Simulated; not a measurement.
The system is Mo2N.

```
Mo N
1.0
    -2.10000    2.10000    4.00000
     2.10000   -2.10000    4.00000
     2.10000    2.10000   -4.00000
Mo N
4 2
Direct
  0.74200 0.74200 0.00000
  0.49200 0.99200 0.50000
  0.00800 0.50800 0.50000
  0.25800 0.25800 0.00000
  0.75000 0.25000 0.50000
  0.00000 0.00000 0.00000
```

```yaml
Program: an electronic-structure code
Task: relaxation of cell and atoms
Functional: LDA
Potentials_or_basis: built-in PAW
Cutoff: "420 eV (not typed: the program's choice for these potentials)"
k_mesh: 9 × 9 × 9
Occupations: fermi-dirac, width 0.05 eV
Spin: no spin polarisation
```

At the start: volume 11.76 Å³/atom.

Question: How do energy, volume and symmetry change on relaxing?

Answer: It ends after 8 steps and the volume is 11.58 Å³/atom (-1.5 %); space group I4_1/amd (No. 141, to 0.05 Å).

The path:
```tsv
step	energy change (eV)	largest force (eV/Å)	volume (Å³)
1	0.0000	0.1354	70.56
2	-0.0076	0.0624	68.45
3	-0.0221	0.0293	69.49
4	-0.0222	0.0154	69.49
5	-0.0223	0.0016	69.48
6	-0.0203	0.0016	69.48
7	-0.0203	0.0005	69.47
8	-0.0203	0.0005	69.47
```

Final structure:
```yaml
crystal:
  lattice:
    - [-2.09472, 2.09472, 3.95811]
    - [2.09472, -2.09472, 3.95811]
    - [2.09472, 2.09472, -3.95811]
  atoms:
    - { symbol: Mo, position: [0.73950, 0.73950, 0.00000] }
    - { symbol: Mo, position: [0.48950, 0.98950, 0.50000] }
    - { symbol: Mo, position: [0.01050, 0.51050, 0.50000] }
    - { symbol: Mo, position: [0.26050, 0.26050, 0.00000] }
    - { symbol: N, position: [0.75000, 0.25000, 0.50000] }
    - { symbol: N, position: [0.00000, 0.00000, 0.00000] }
```

Caveat: the plane-wave basis is chosen anew once the cell has moved, so the energies of steps on either side of that aren't comparable; the pressure holds a Pulay correction of +0.3 GPa for the finite cutoff; the PAW data sets come from PBE, with cores solved anew for the run's functional, which leaves a small shift of forces and pressure.

Cost: the LDA cell relaxation behind this (6 atoms in its input) took 58 s on 2 threads of Arm Neoverse V1, with a peak memory of 0.46 GiB. The command was `dft run input.yaml --threads 2 --pin off --max-ram 5632MiB --backend cpu --events-out ev --progress --plain --runs-dir out`. The host was shared, so the time is rough. The program was a development build.
